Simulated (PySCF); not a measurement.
# LiTe⁻ at other levels of theory

Starting from one script, swap the method and compare what comes out for LiTe⁻.

Program: PySCF 2.14.0. Level of theory: method and basis as typed in the scripts. These are calculated values, not measurements.

7 further runs of the same task are left out: 2 for a known fault of the program, 5 that didn't finish.

**1. The starting structure**

LiTe⁻: 2 atoms, charge -1, spin multiplicity 1.

Bond lengths: Li1–Te2 2.516 Å.

**2. The base run**

input.py reads:

```python
from pyscf import gto, dft

mol = gto.M(
    atom='Li 0 0 0; Te 0 0 2.516',
    basis='x2c-svpall',
    charge=-1,
    spin=0,
    symmetry=True,
    verbose=4,
)
mf = dft.RKS(mol, xc='wb97')
mf = mf.sfx2c1e()
mf.kernel()
mf.analyze()
print('orbital energies (hartree):', mf.mo_energy[..., max(0, mol.nelec[1]-3):mol.nelec[0]+3].round(4))
```

Started as:

```console
$ python input.py
```

The log of the run:

```text
PySCF version 2.14.0

[INPUT] verbose = 4
[INPUT] num. atoms = 2
[INPUT] num. electrons = 56
[INPUT] charge = -1
[INPUT] spin (= nelec alpha-beta = 2S) = 0
[INPUT] symmetry True subgroup None
[INPUT] Mole.unit = angstrom
[INPUT] Symbol           X                Y                Z      unit          X                Y                Z       unit  Magmom
[INPUT]  1 Li     0.000000000000   0.000000000000   0.000000000000 AA    0.000000000000   0.000000000000   0.000000000000 Bohr   0.0
[INPUT]  2 Te     0.000000000000   0.000000000000   2.516000000000 AA    0.000000000000   0.000000000000   4.754550929406 Bohr   0.0

nuclear repulsion = 32.8106696754849
point group symmetry = Coov
symmetry origin: [0.         0.         4.49521179]
symmetry axis x: [1. 0. 0.]
symmetry axis y: [0. 1. 0.]
symmetry axis z: [0. 0. 1.]
num. orbitals of irrep A1 = 19
num. orbitals of irrep E1x = 10
num. orbitals of irrep E1y = 10
num. orbitals of irrep E2x = 3
num. orbitals of irrep E2y = 3
number of shells = 5
number of NR pGTOs = 121
number of NR cGTOs = 45
basis = x2c-svpall
ecp = {}

******** <class 'pyscf.x2c.sfx2c1e.sfX2C1eSymAdaptedRKS'> ********
method = sfX2C1eSymAdaptedRKS
initial guess = minao
damping factor = 0
level_shift factor = 0
DIIS = <class 'pyscf.scf.diis.CDIIS'>
diis_start_cycle = 1
diis_space = 8
diis_damp = 0
SCF conv_tol = 1e-09
SCF conv_tol_grad = None
SCF max_cycles = 50
direct_scf = True
direct_scf_tol = 1e-13
XC library pyscf.dft.libxc version 7.0.0
    S. Lehtola, C. Steigemann, M. J.T. Oliveira, and M. A.L. Marques.,  SoftwareX 7, 1–5 (2018)
XC functionals = wb97
    J.-D. Chai and M. Head-Gordon.,  J. Chem. Phys. 128, 084106 (2008)
radial grids:
    Treutler-Ahlrichs [JCP 102, 346 (1995); DOI:10.1063/1.469408] (M4) radial grids

becke partition: Becke, JCP 88, 2547 (1988); DOI:10.1063/1.454033
pruning grids: <function nwchem_prune>
grids dens level: 3
symmetrized grids: True
atomic radii adjust function: <function treutler_atomic_radii_adjust>
small_rho_cutoff = 0

******** <class 'pyscf.x2c.sfx2c1e.SpinFreeX2CHelper'> ********
approx = 1e
xuncontract = 1
Freeze 0 electrons in irreps []
    56 free electrons in irreps A1 E1x E1y E2x E2y
Set gradient conv threshold to 3.16228e-05
Initial guess from minao.
tot grids = 35680
init E= -6801.01481710445
HOMO (E1y) = -0.287966890467267  LUMO (A1) = -0.0541572818853803  gap/eV = 6.36228
cycle= 1 E= -6801.22143600193  delta_E= -0.207  |g|= 0.419  |ddm|= 1.36
HOMO (E1y) = 0.0715655510387092  LUMO (A1) = 0.129896509691031  gap/eV = 1.58727
cycle= 2 E= -6801.27510202753  delta_E= -0.0537  |g|= 0.34  |ddm|= 1.84
HOMO (E1y) = -0.0179874444102486  LUMO (A1) = 0.138007380023496  gap/eV = 4.24484
cycle= 3 E= -6801.31328676619  delta_E= -0.0382  |g|= 0.0173  |ddm|= 0.706
HOMO (E1y) = -0.0274575566229054  LUMO (A1) = 0.135159694687831  gap/eV = 4.42504
cycle= 4 E= -6801.31350684691  delta_E= -0.00022  |g|= 0.00864  |ddm|= 0.0645
HOMO (E1y) = -0.0302317908854366  LUMO (A1) = 0.136396829739608  gap/eV = 4.53420
cycle= 5 E= -6801.31354512701  delta_E= -3.83e-05  |g|= 0.00258  |ddm|= 0.0308
HOMO (E1y) = -0.0315360019490818  LUMO (A1) = 0.136538067997691  gap/eV = 4.57353
cycle= 6 E= -6801.31355190228  delta_E= -6.78e-06  |g|= 0.00074  |ddm|= 0.0167
HOMO (E1y) = -0.0319673354574066  LUMO (A1) = 0.136516897123512  gap/eV = 4.58469
cycle= 7 E= -6801.3135532526  delta_E= -1.35e-06  |g|= 0.000213  |ddm|= 0.0093
HOMO (E1y) = -0.0320634050264355  LUMO (A1) = 0.136519976356482  gap/eV = 4.58739
cycle= 8 E= -6801.31355339552  delta_E= -1.43e-07  |g|= 8.22e-05  |ddm|= 0.00224
HOMO (E1y) = -0.0321053352071735  LUMO (A1) = 0.136519206538875  gap/eV = 4.58851
cycle= 9 E= -6801.31355342727  delta_E= -3.17e-08  |g|= 3.43e-05  |ddm|= 0.000978
HOMO (E1y) = -0.0321156482500505  LUMO (A1) = 0.136522332233493  gap/eV = 4.58887
cycle= 10 E= -6801.31355343042  delta_E= -3.15e-09  |g|= 1.7e-05  |ddm|= 0.000333
HOMO (E1y) = -0.0321160309958015  LUMO (A1) = 0.136522631188132  gap/eV = 4.58889
cycle= 11 E= -6801.31355343044  delta_E= -2.36e-11  |g|= 1.66e-05  |ddm|= 3.78e-05
HOMO (E1y) = -0.0321164885756942  LUMO (A1) = 0.13652257401179  gap/eV = 4.58890
Extra cycle  E= -6801.31355343045  delta_E= -9.09e-12  |g|= 1.61e-05  |ddm|= 6.67e-06
converged SCF energy = -6801.31355343045
**** SCF Summaries ****
Total Energy =                       -6801.313553430453794
Nuclear Repulsion Energy =              32.810669675484903
One-electron Energy =                -9410.065661001026456
Two-electron Energy =                 2575.941437895088256
Two-electron Coulomb Energy =         2756.221651594292325
DFT Exchange-Correlation Energy =     -180.280213699204268
HOMO-LUMO gap [eV] =                     4.588902630118984
Wave-function symmetry id = 0
occupancy for each irrep:     A1  E1x  E1y  E2x  E2y
                              12    6    6    2    2
**** MO energy ****
MO #1 (A1 #1), energy= -1160.15207733718 occ= 2
MO #2 (A1 #2), energy= -177.911284415188 occ= 2
MO #3 (A1 #3), energy= -159.874318188348 occ= 2
MO #4 (E1x #1), energy= -159.873679165939 occ= 2
MO #5 (E1y #1), energy= -159.873679165939 occ= 2
MO #6 (A1 #4), energy= -35.3882173013468 occ= 2
MO #7 (A1 #5), energy= -29.5056044989452 occ= 2
MO #8 (E1x #2), energy= -29.5037350578641 occ= 2
MO #9 (E1y #2), energy= -29.5037350578641 occ= 2
MO #10 (A1 #6), energy= -20.5429748841723 occ= 2
MO #11 (E1x #3), energy= -20.542540890527 occ= 2
MO #12 (E1y #3), energy= -20.542540890527 occ= 2
MO #13 (E2x #1), energy= -20.5413491678017 occ= 2
MO #14 (E2y #1), energy= -20.5413491678017 occ= 2
MO #15 (A1 #7), energy= -5.95572783521748 occ= 2
MO #16 (A1 #8), energy= -4.12627142010756 occ= 2
MO #17 (E1x #4), energy= -4.12062430550923 occ= 2
MO #18 (E1y #4), energy= -4.12062430550923 occ= 2
MO #19 (A1 #9), energy= -1.89173306755341 occ= 2
MO #20 (A1 #10), energy= -1.41259449480651 occ= 2
MO #21 (E1x #5), energy= -1.41052502948229 occ= 2
MO #22 (E1y #5), energy= -1.41052502948229 occ= 2
MO #23 (E2x #2), energy= -1.40563099859168 occ= 2
MO #24 (E2y #2), energy= -1.40563099859168 occ= 2
MO #25 (A1 #11), energy= -0.412577044316192 occ= 2
MO #26 (A1 #12), energy= -0.056515257320253 occ= 2
MO #27 (E1x #6), energy= -0.0321164885756942 occ= 2
MO #28 (E1y #6), energy= -0.0321164885756942 occ= 2
MO #29 (A1 #13), energy= 0.13652257401179 occ= 0
MO #30 (A1 #14), energy= 0.236737142265508 occ= 0
MO #31 (E1x #7), energy= 0.272838097285626 occ= 0
MO #32 (E1y #7), energy= 0.272838097285626 occ= 0
MO #33 (A1 #15), energy= 0.391067396272749 occ= 0
MO #34 (A1 #16), energy= 0.604401055810464 occ= 0
MO #35 (A1 #17), energy= 0.681582880510232 occ= 0
MO #36 (E2x #3), energy= 0.74696931727695 occ= 0
MO #37 (E2y #3), energy= 0.74696931727695 occ= 0
MO #38 (E1x #8), energy= 0.752417811007093 occ= 0
MO #39 (E1y #8), energy= 0.752417811007093 occ= 0
MO #40 (E1x #9), energy= 0.847949340618936 occ= 0
MO #41 (E1y #9), energy= 0.847949340618936 occ= 0
MO #42 (E1x #10), energy= 0.900826785143205 occ= 0
MO #43 (E1y #10), energy= 0.900826785143205 occ= 0
MO #44 (A1 #18), energy= 0.932664396733012 occ= 0
MO #45 (A1 #19), energy= 1.09311335153279 occ= 0
 ** Mulliken pop on meta-lowdin orthogonal AOs  **
 ** Mulliken pop  **
pop of  0 Li 1s           1.99932
pop of  0 Li 2s           0.53212
pop of  0 Li 3s           0.00015
pop of  0 Li 2px          0.07630
pop of  0 Li 2py          0.07630
pop of  0 Li 2pz          0.00348
pop of  0 Li 3px          0.00423
pop of  0 Li 3py          0.00423
pop of  0 Li 3pz          0.00712
pop of  1 Te 1s           2.00000
pop of  1 Te 2s           2.00000
pop of  1 Te 3s           2.00000
pop of  1 Te 4s           2.00000
pop of  1 Te 5s           1.91326
pop of  1 Te 6s           0.00310
pop of  1 Te 2px          2.00000
pop of  1 Te 2py          2.00000
pop of  1 Te 2pz          2.00000
pop of  1 Te 3px          1.99999
pop of  1 Te 3py          1.99999
pop of  1 Te 3pz          1.99999
pop of  1 Te 4px          1.99999
pop of  1 Te 4py          1.99999
pop of  1 Te 4pz          1.99999
pop of  1 Te 5px          1.91192
pop of  1 Te 5py          1.91192
pop of  1 Te 5pz          1.53730
pop of  1 Te 6px          0.00496
pop of  1 Te 6py          0.00496
pop of  1 Te 6pz          0.00058
pop of  1 Te 3dxy         2.00000
pop of  1 Te 3dyz         2.00000
pop of  1 Te 3dz^2        1.99999
pop of  1 Te 3dxz         2.00000
pop of  1 Te 3dx2-y2      2.00000
pop of  1 Te 4dxy         1.99998
pop of  1 Te 4dyz         1.99995
pop of  1 Te 4dz^2        1.99990
pop of  1 Te 4dxz         1.99995
pop of  1 Te 4dx2-y2      1.99998
pop of  1 Te 5dxy         0.00002
pop of  1 Te 5dyz         0.00266
pop of  1 Te 5dz^2        0.00372
pop of  1 Te 5dxz         0.00266
pop of  1 Te 5dx2-y2      0.00002
 ** Mulliken atomic charges  **
charge of    0Li =      0.29676
charge of    1Te =     -1.29676
Dipole moment(X, Y, Z, Debye):  0.00000,  0.00000, -14.34870
orbital energies (hartree): [-0.0565 -0.0321 -0.0321  0.1365  0.2367  0.2728]
```

It took 5.9 s on 1 thread, shared host.

Base result: E(SCF) = -6801.313553 Eh, 11 cycles.

The bond length is a typed value, not an optimised one. The dipole of an ion depends on the origin.

**3. M06**

Run 1 changes functional: wb97 → m06.

Edit input.py of step 2 so:

```diff
@@ -10,3 +10,3 @@
 )
-mf = dft.RKS(mol, xc='wb97')
+mf = dft.RKS(mol, xc='m06')
 mf = mf.sfx2c1e()
```

Started as:

```console
$ python input.py
```

The log of the run:

```text
[... 46 set-up lines left out, the same as in an earlier log ...]
XC functionals = m06
    Y. Zhao and D. G. Truhlar.,  Theor. Chem. Acc. 120, 215 (2008)
    Y. Zhao and D. G. Truhlar.,  Theor. Chem. Acc. 120, 215 (2008)
[... 18 set-up lines left out, the same as in an earlier log ...]
init E= -6800.63447835094
HOMO (E1y) = -0.243108133984201  LUMO (A1) = -0.0756115439556416  gap/eV = 4.55781
cycle= 1 E= -6800.69608008823  delta_E= -0.0616  |g|= 0.464  |ddm|= 1.44
HOMO (A1) = 0.137455147282997  LUMO (E1y) = 0.143842521794994  gap/eV = 0.17381
cycle= 2 E= -6799.01396699676  delta_E= 1.68  |g|= 1.08  |ddm|= 14.1
HOMO (E1y) = -0.0261322917383612  LUMO (A1) = 0.0769521776002718  gap/eV = 2.80507
cycle= 3 E= -6800.75650728697  delta_E= -1.74  |g|= 0.256  |ddm|=   14
HOMO (E1y) = 0.0500722584372824  LUMO (A1) = 0.0580244786131676  gap/eV = 0.21639
cycle= 4 E= -6800.812833054  delta_E= -0.0563  |g|= 0.105  |ddm|= 0.927
HOMO (E1y) = 0.0618488630617958  LUMO (A1) = 0.0718510878310039  gap/eV = 0.27217
cycle= 5 E= -6800.81185993675  delta_E= 0.000973  |g|= 0.095  |ddm|= 0.527
HOMO (E1y) = 0.0425598884916615  LUMO (A1) = 0.0792171015203827  gap/eV = 0.99749
cycle= 6 E= -6800.81810445546  delta_E= -0.00624  |g|= 0.0194  |ddm|= 0.349
HOMO (E1y) = 0.0432315151597186  LUMO (A1) = 0.0813685042273125  gap/eV = 1.03776
cycle= 7 E= -6800.81841684714  delta_E= -0.000312  |g|= 0.00371  |ddm|= 0.061
HOMO (E1y) = 0.0442153635757241  LUMO (A1) = 0.0816004362459354  gap/eV = 1.01730
cycle= 8 E= -6800.81842573001  delta_E= -8.88e-06  |g|= 0.000749  |ddm|= 0.0125
HOMO (E1y) = 0.0443854697258086  LUMO (A1) = 0.0815016554620324  gap/eV = 1.00998
cycle= 9 E= -6800.81842606291  delta_E= -3.33e-07  |g|= 7.87e-05  |ddm|= 0.00179
HOMO (E1y) = 0.0444219289699541  LUMO (A1) = 0.0815027822135488  gap/eV = 1.00902
cycle= 10 E= -6800.81842606962  delta_E= -6.71e-09  |g|= 2.89e-05  |ddm|= 0.000561
HOMO (E1y) = 0.0444243992981607  LUMO (A1) = 0.0814972106765863  gap/eV = 1.00880
cycle= 11 E= -6800.8184260703  delta_E= -6.88e-10  |g|= 7.01e-06  |ddm|= 0.000125
HOMO (E1y) = 0.0444254334758011  LUMO (A1) = 0.0814977340401498  gap/eV = 1.00879
Extra cycle  E= -6800.81842607032  delta_E= -1.46e-11  |g|= 5.68e-06  |ddm|= 2e-05
converged SCF energy = -6800.81842607032
**** SCF Summaries ****
Total Energy =                       -6800.818426070317400
Nuclear Repulsion Energy =              32.810669675484903
One-electron Energy =                -9409.318315770391564
Two-electron Energy =                 2575.689220024588849
Two-electron Coulomb Energy =         2755.474830848239435
DFT Exchange-Correlation Energy =     -179.785610823650472
HOMO-LUMO gap [eV] =                     1.008788681305957
Wave-function symmetry id = 0
occupancy for each irrep:     A1  E1x  E1y  E2x  E2y
                              12    6    6    2    2
**** MO energy ****
MO #1 (A1 #1), energy= -1163.50035706919 occ= 2
MO #2 (A1 #2), energy= -179.413032672268 occ= 2
MO #3 (A1 #3), energy= -161.042364974232 occ= 2
MO #4 (E1x #1), energy= -161.041801230718 occ= 2
MO #5 (E1y #1), energy= -161.041801230718 occ= 2
MO #6 (A1 #4), energy= -35.9990129587129 occ= 2
MO #7 (A1 #5), energy= -29.9522704251605 occ= 2
MO #8 (E1x #2), energy= -29.9504277480465 occ= 2
MO #9 (E1y #2), energy= -29.9504277480465 occ= 2
MO #10 (A1 #6), energy= -20.7886900105596 occ= 2
MO #11 (E1x #3), energy= -20.7882489475762 occ= 2
MO #12 (E1y #3), energy= -20.7882489475762 occ= 2
MO #13 (E2x #1), energy= -20.7870022026575 occ= 2
MO #14 (E2y #1), energy= -20.7870022026575 occ= 2
MO #15 (A1 #7), energy= -6.06402133187514 occ= 2
MO #16 (A1 #8), energy= -4.16447148096894 occ= 2
MO #17 (E1x #4), energy= -4.15888873319409 occ= 2
MO #18 (E1y #4), energy= -4.15888873319409 occ= 2
MO #19 (A1 #9), energy= -1.82481523997241 occ= 2
MO #20 (A1 #10), energy= -1.35543041404566 occ= 2
MO #21 (E1x #5), energy= -1.3531921395265 occ= 2
MO #22 (E1y #5), energy= -1.3531921395265 occ= 2
MO #23 (E2x #2), energy= -1.34792123119756 occ= 2
MO #24 (E2y #2), energy= -1.34792123119756 occ= 2
MO #25 (A1 #11), energy= -0.292148285847357 occ= 2
MO #26 (A1 #12), energy= 0.0167826582678382 occ= 2
MO #27 (E1x #6), energy= 0.0444254334758011 occ= 2
MO #28 (E1y #6), energy= 0.0444254334758011 occ= 2
MO #29 (A1 #13), energy= 0.0814977340401498 occ= 0
MO #30 (A1 #14), energy= 0.152510585676495 occ= 0
MO #31 (E1x #7), energy= 0.198009527417598 occ= 0
MO #32 (E1y #7), energy= 0.198009527417598 occ= 0
MO #33 (A1 #15), energy= 0.299452129936769 occ= 0
MO #34 (A1 #16), energy= 0.497766545042441 occ= 0
MO #35 (A1 #17), energy= 0.556258056774778 occ= 0
MO #36 (E2x #3), energy= 0.623389867746119 occ= 0
MO #37 (E2y #3), energy= 0.623389867746119 occ= 0
MO #38 (E1x #8), energy= 0.625741684492411 occ= 0
MO #39 (E1y #8), energy= 0.625741684492411 occ= 0
MO #40 (E1x #9), energy= 0.719914395910203 occ= 0
MO #41 (E1y #9), energy= 0.719914395910203 occ= 0
MO #42 (E1x #10), energy= 0.781623329231618 occ= 0
MO #43 (E1y #10), energy= 0.781623329231618 occ= 0
MO #44 (A1 #18), energy= 0.798102209999771 occ= 0
MO #45 (A1 #19), energy= 0.945103394622734 occ= 0
 ** Mulliken pop on meta-lowdin orthogonal AOs  **
 ** Mulliken pop  **
pop of  0 Li 1s           1.99969
pop of  0 Li 2s           0.58758
pop of  0 Li 3s           0.00206
pop of  0 Li 2px          0.09664
pop of  0 Li 2py          0.09664
pop of  0 Li 2pz          0.00103
pop of  0 Li 3px          0.00521
pop of  0 Li 3py          0.00521
pop of  0 Li 3pz          0.00800
pop of  1 Te 1s           2.00000
pop of  1 Te 2s           2.00000
pop of  1 Te 3s           2.00000
pop of  1 Te 4s           1.99999
pop of  1 Te 5s           1.93848
pop of  1 Te 6s           0.00375
pop of  1 Te 2px          2.00000
pop of  1 Te 2py          2.00000
pop of  1 Te 2pz          2.00000
pop of  1 Te 3px          2.00000
pop of  1 Te 3py          2.00000
pop of  1 Te 3pz          1.99999
pop of  1 Te 4px          1.99997
pop of  1 Te 4py          1.99997
pop of  1 Te 4pz          1.99997
pop of  1 Te 5px          1.88879
pop of  1 Te 5py          1.88879
pop of  1 Te 5pz          1.45563
pop of  1 Te 6px          0.00716
pop of  1 Te 6py          0.00716
pop of  1 Te 6pz          0.00089
pop of  1 Te 3dxy         2.00000
pop of  1 Te 3dyz         2.00000
pop of  1 Te 3dz^2        1.99999
pop of  1 Te 3dxz         2.00000
pop of  1 Te 3dx2-y2      2.00000
pop of  1 Te 4dxy         1.99999
pop of  1 Te 4dyz         1.99998
pop of  1 Te 4dz^2        1.99995
pop of  1 Te 4dxz         1.99998
pop of  1 Te 4dx2-y2      1.99999
pop of  1 Te 5dxy         0.00001
pop of  1 Te 5dyz         0.00224
pop of  1 Te 5dz^2        0.00300
pop of  1 Te 5dxz         0.00224
pop of  1 Te 5dx2-y2      0.00001
 ** Mulliken atomic charges  **
charge of    0Li =      0.19793
charge of    1Te =     -1.19793
Dipole moment(X, Y, Z, Debye):  0.00000,  0.00000, -12.60122
orbital energies (hartree): [0.0168 0.0444 0.0444 0.0815 0.1525 0.198 ]
```

Wall time 3.2 s (1 thread, shared host).

Outcome: E(SCF) = -6800.818426 Eh, 11 cycles.

[end of part 1 of 2]
